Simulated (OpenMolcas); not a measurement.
# Rh²⁺ among point charges: CASSCF and CASPT2 levels and susceptibility

Aim: the splitting of the states of Rh²⁺ in the field of 8 point charges, its lowest levels with spin-orbit coupling and its magnetic susceptibility.

Program: OpenMolcas 26.06. Level of theory: state-averaged CASSCF and CASPT2, spin-orbit coupling by RASSI with atomic mean-field integrals. These are calculated values, not measurements, unless marked.

## 1. The system

```
Species                           : Rh²⁺ (rhodium, Z = 45, 43 electrons)
Basis                             : ANO-RCC-VDZP [6s5p3d1f], 43 functions
Scalar Hamiltonian                : DKH2, point nucleus
Inactive shells                   : 1s 2s 2p 3s 3p 3d 4s 4p
Active space                      : 7 electrons in 5 orbitals (4d)
Some configurations of this space : 4d7
Orbitals                          : optimised for each spin and parity, averaged over all roots
```

Outer shells as boxes (Hund's rule):

4d7
```
4d [↑↓][↑↓][↑ ][↑ ][↑ ]
```

The ion sits among 8 point charges of -0.6 e arranged as a cube (Oh), 1.89 Å from the ion.

The work runs as a chain of OpenMolcas steps in one folder; each step below is one input file. Labels, J, g values, rates, χT and fits are worked out afterwards by a script from the matrices that RASSI stores. The input lists half of the charges; inversion (Group=XYZ) makes the rest.

## 2. GATEWAY and SEWARD: basis and integrals

a.inp reads:

```
&GATEWAY
Coord
1

Rh 0.0 0.0 0.0
Basis=ANO-RCC-VDZP
Group=XYZ
NoMove
AngMom=0.0 0.0 0.0
AMFI
XField
4 Angstrom 0
1.091192 1.091192 1.091192 -0.600000
1.091192 1.091192 -1.091192 -0.600000
1.091192 -1.091192 1.091192 -0.600000
1.091192 -1.091192 -1.091192 -0.600000
&SEWARD
```

Launch:

```sh
OMP_NUM_THREADS=1 MOLCAS_MEM=1689 MOLCAS_PROJECT=a pymolcas a.inp > a.log
```

The program printed:

```text
Basis set label: RH.ANO-RCC...6S5P3D1F.

      Electronic valence basis set:
      ------------------
      Associated Effective Charge  45.000000 au
      Associated Actual Charge     45.000000 au
      Nuclear Model: Point charge

      Shell  nPrim  nBasis  Cartesian Spherical Contaminant
         s      21       6        X
         p      18       5        X
         d      13       3                 X
         f       6       1                 X
                  Relativistic Douglas-Kroll-Hess integrals:
                    - DKH order of Hamiltonian: 2
                    - DKH order of Properties : 0
                  Atomic mean-field integrals
```

## 3. Reference wave functions, quartets of even parity, 10 roots

a.inp reads:

```
&RASSCF
FileOrb=start.orb
Symmetry=1
Spin=4
nActEl=7 0 0
Inactive=9 9
Ras2=5 0
CIRoot=10 10 1
SDav=10
CIMx=300
Iter=120 100
PrWF=0.3
OrbListing=Nothing
MaxOrb=0
>>> COPY $Project.JobIph JOB001
```

Launch:

```sh
OMP_NUM_THREADS=1 MOLCAS_MEM=1689 MOLCAS_PROJECT=a pymolcas a.inp > a.log
```

start.orb holds the contracted functions of the basis, ordered by shell, or the orbitals of the step before.

The program printed:

```text
Wave function specifications:
      -----------------------------

      Number of closed shell electrons          36
      Number of electrons in active shells       7
      Max number of holes in RAS1 space          0
      Max nr of electrons in RAS3 space          0
      Number of inactive orbitals               18
      Number of active orbitals                  5
      Number of secondary orbitals              20
      Spin quantum number                      1.5
      State symmetry                             1
Orbital specifications:
      -----------------------

      Symmetry species                           1   2
                                                ag  au
      Frozen orbitals                            0   0
      Inactive orbitals                          9   9
      Active orbitals                            5   0
      RAS1 orbitals                              0   0
      RAS2 orbitals                              5   0
      RAS3 orbitals                              0   0
      Secondary orbitals                         7  13
      Deleted orbitals                           0   0
      Number of basis functions                 21  22
      Number of CSFs                            10
      Number of root(s) required                10
      Iter CI   SX   CI       RASSCF       Energy    max ROT     max BLB   max BLB  Level Ln srch  Step   QN
          iter iter root      energy       change     param      element    value   shift minimum  type update
 Nr of preliminary CI iterations:   1
      Total energies have been shifted. Add                -4000.00 au
        1   1    6    0  -782.20986908    0.00E+00   1.06E-01*  10  17 1  2.27E-01*  0.04   0.00    SX    NO
        2   1    6    0  -782.27444186   -6.46E-02*  4.39E-02    9  15 2  1.37E-01*  0.20   0.00    SX    NO
        3   1    6    0  -782.28882685   -1.44E-02*  2.08E-02    9  15 2 -5.28E-02*  0.12   0.00    SX    NO
        4   1    5    0  -782.29160371   -2.78E-03*  1.11E-02    9  15 2  2.90E-02*  0.16   0.00    SX    NO
        5   1    5    0  -782.29239650   -7.93E-04*  3.48E-03    8  14 2 -1.47E-02*  0.14   0.66    QN   YES
        6   1    4    0  -782.29266923   -2.73E-04*  7.60E-05   10  17 1  1.85E-04*  0.14   1.01    QN   YES
        7   1    3    0  -782.29266931   -7.70E-08* -3.40E-05   12  19 1 -4.99E-05   0.14   1.26    QN   YES
        8   1    3    0  -782.29266931   -6.08E-09   3.12E-06   14  21 1 -6.09E-06   0.14   1.06    QN   YES
      Convergence after  8 iterations
        9   1    3    0  -782.29266931   -5.00E-11   3.12E-06    9  15 2  6.82E-07   0.14   1.06    QN   YES
      Natural orbitals and occupation numbers for root  1
      sym 1:   1.000000   1.000000   2.000000   1.000000   2.000000
      Natural orbitals and occupation numbers for root  2
      sym 1:   1.643392   1.000000   1.643392   1.356608   1.356608
      Natural orbitals and occupation numbers for root  3
      sym 1:   1.656696   1.000000   1.656696   1.343304   1.343304
::    RASSCF root number  1 Total energy:  -4782.33373913
::    RASSCF root number  2 Total energy:  -4782.31468845
::    RASSCF root number  3 Total energy:  -4782.31468845
::    RASSCF root number  4 Total energy:  -4782.31468845
::    RASSCF root number  5 Total energy:  -4782.30052942
::    RASSCF root number  6 Total energy:  -4782.30052942
::    RASSCF root number  7 Total energy:  -4782.30052942
::    RASSCF root number  8 Total energy:  -4782.24910013
::    RASSCF root number  9 Total energy:  -4782.24910013
::    RASSCF root number 10 Total energy:  -4782.24910013
```

## 4. Reference wave functions, doublets of even parity, 40 roots

a.inp reads:

```
&RASSCF
FileOrb=start.orb
Symmetry=1
Spin=2
nActEl=7 0 0
Inactive=9 9
Ras2=5 0
CIRoot=40 40 1
SDav=40
CIMx=300
Iter=120 100
PrWF=0.3
OrbListing=Nothing
MaxOrb=0
>>> COPY $Project.JobIph JOB002
```

The program printed:

```text
Wave function specifications:
      -----------------------------

      Number of closed shell electrons          36
      Number of electrons in active shells       7
      Max number of holes in RAS1 space          0
      Max nr of electrons in RAS3 space          0
      Number of inactive orbitals               18
      Number of active orbitals                  5
      Number of secondary orbitals              20
      Spin quantum number                      0.5
      State symmetry                             1
Orbital specifications:
      -----------------------

      Symmetry species                           1   2
                                                ag  au
      Frozen orbitals                            0   0
      Inactive orbitals                          9   9
      Active orbitals                            5   0
      RAS1 orbitals                              0   0
      RAS2 orbitals                              5   0
      RAS3 orbitals                              0   0
      Secondary orbitals                         7  13
      Deleted orbitals                           0   0
      Number of basis functions                 21  22
      Number of CSFs                            40
      Number of root(s) required                40
      Iter CI   SX   CI       RASSCF       Energy    max ROT     max BLB   max BLB  Level Ln srch  Step   QN
          iter iter root      energy       change     param      element    value   shift minimum  type update
 Nr of preliminary CI iterations:   1
      Total energies have been shifted. Add                -4000.00 au
        1   1    4    0  -782.20138907    0.00E+00  -4.80E-03   10  17 1 -9.79E-03*  0.14   0.00    SX    NO
        2   1    5    0  -782.20156569   -1.77E-04*  1.47E-03    7  13 2 -6.70E-03*  0.13   0.00    SX    NO
        3   1    5    0  -782.20159200   -2.63E-05*  9.72E-04    7  13 2  2.29E-03*  0.14   0.00    SX    NO
        4   1    5    0  -782.20159854   -6.53E-06*  4.68E-04    7  13 2 -1.43E-03*  0.14   0.00    SX    NO
        5   1    5    0  -782.20160030   -1.76E-06*  1.67E-04    7  13 2  7.08E-04*  0.14   0.66    QN   YES
        6   1    3    0  -782.20160097   -6.71E-07*  1.50E-06    7  10 2  5.87E-06   0.14   1.00    QN   YES
        7   1    3    0  -782.20160097   -5.91E-11   3.36E-07    7  10 2  1.38E-06   0.14   1.31    QN   YES
      Convergence after  7 iterations
        8   1    3    0  -782.20160097    1.82E-12   3.36E-07   12  19 1  1.52E-08   0.14   1.31    QN   YES
      Natural orbitals and occupation numbers for root  1
      sym 1:   1.019344   1.111260   1.038451   1.929685   1.901260
      Natural orbitals and occupation numbers for root  2
      sym 1:   1.093359   1.001443   1.074252   1.901260   1.929685
      Natural orbitals and occupation numbers for root  3
      sym 1:   1.066019   1.052721   1.916406   1.820799   1.144055
::    RASSCF root number  1 Total energy:  -4782.26008444
::    RASSCF root number  2 Total energy:  -4782.26008444
::    RASSCF root number  3 Total energy:  -4782.25738797
::    RASSCF root number  4 Total energy:  -4782.25738797
::    RASSCF root number  5 Total energy:  -4782.25738797
::    RASSCF root number  6 Total energy:  -4782.24988971
::    RASSCF root number  7 Total energy:  -4782.24695088
::    RASSCF root number  8 Total energy:  -4782.24695088
::    RASSCF root number  9 Total energy:  -4782.24695088
::    RASSCF root number 10 Total energy:  -4782.23460928
::    RASSCF root number 11 Total energy:  -4782.23460928
::    RASSCF root number 12 Total energy:  -4782.23460928
::    RASSCF root number 13 Total energy:  -4782.23415412
::    RASSCF root number 14 Total energy:  -4782.23415412
::    RASSCF root number 15 Total energy:  -4782.23415412
::    RASSCF root number 16 Total energy:  -4782.22589659
::    RASSCF root number 17 Total energy:  -4782.22589659
::    RASSCF root number 18 Total energy:  -4782.22206415
::    RASSCF root number 19 Total energy:  -4782.22206415
::    RASSCF root number 20 Total energy:  -4782.22206415
::    RASSCF root number 21 Total energy:  -4782.21668441
::    RASSCF root number 22 Total energy:  -4782.21668441
::    RASSCF root number 23 Total energy:  -4782.21668441
::    RASSCF root number 24 Total energy:  -4782.21300079
::    RASSCF root number 25 Total energy:  -4782.21300079
::    RASSCF root number 26 Total energy:  -4782.21300079
::    RASSCF root number 27 Total energy:  -4782.20103042
::    RASSCF root number 28 Total energy:  -4782.20103042
::    RASSCF root number 29 Total energy:  -4782.16978921
::    RASSCF root number 30 Total energy:  -4782.16776523
```

[end of part 1 of 2]

Cost: of two timed runs behind this, the shorter needed 3.7 s of wall time and the longer 11 s, on one thread of Arm Neoverse V1. The hosts were shared with other jobs.
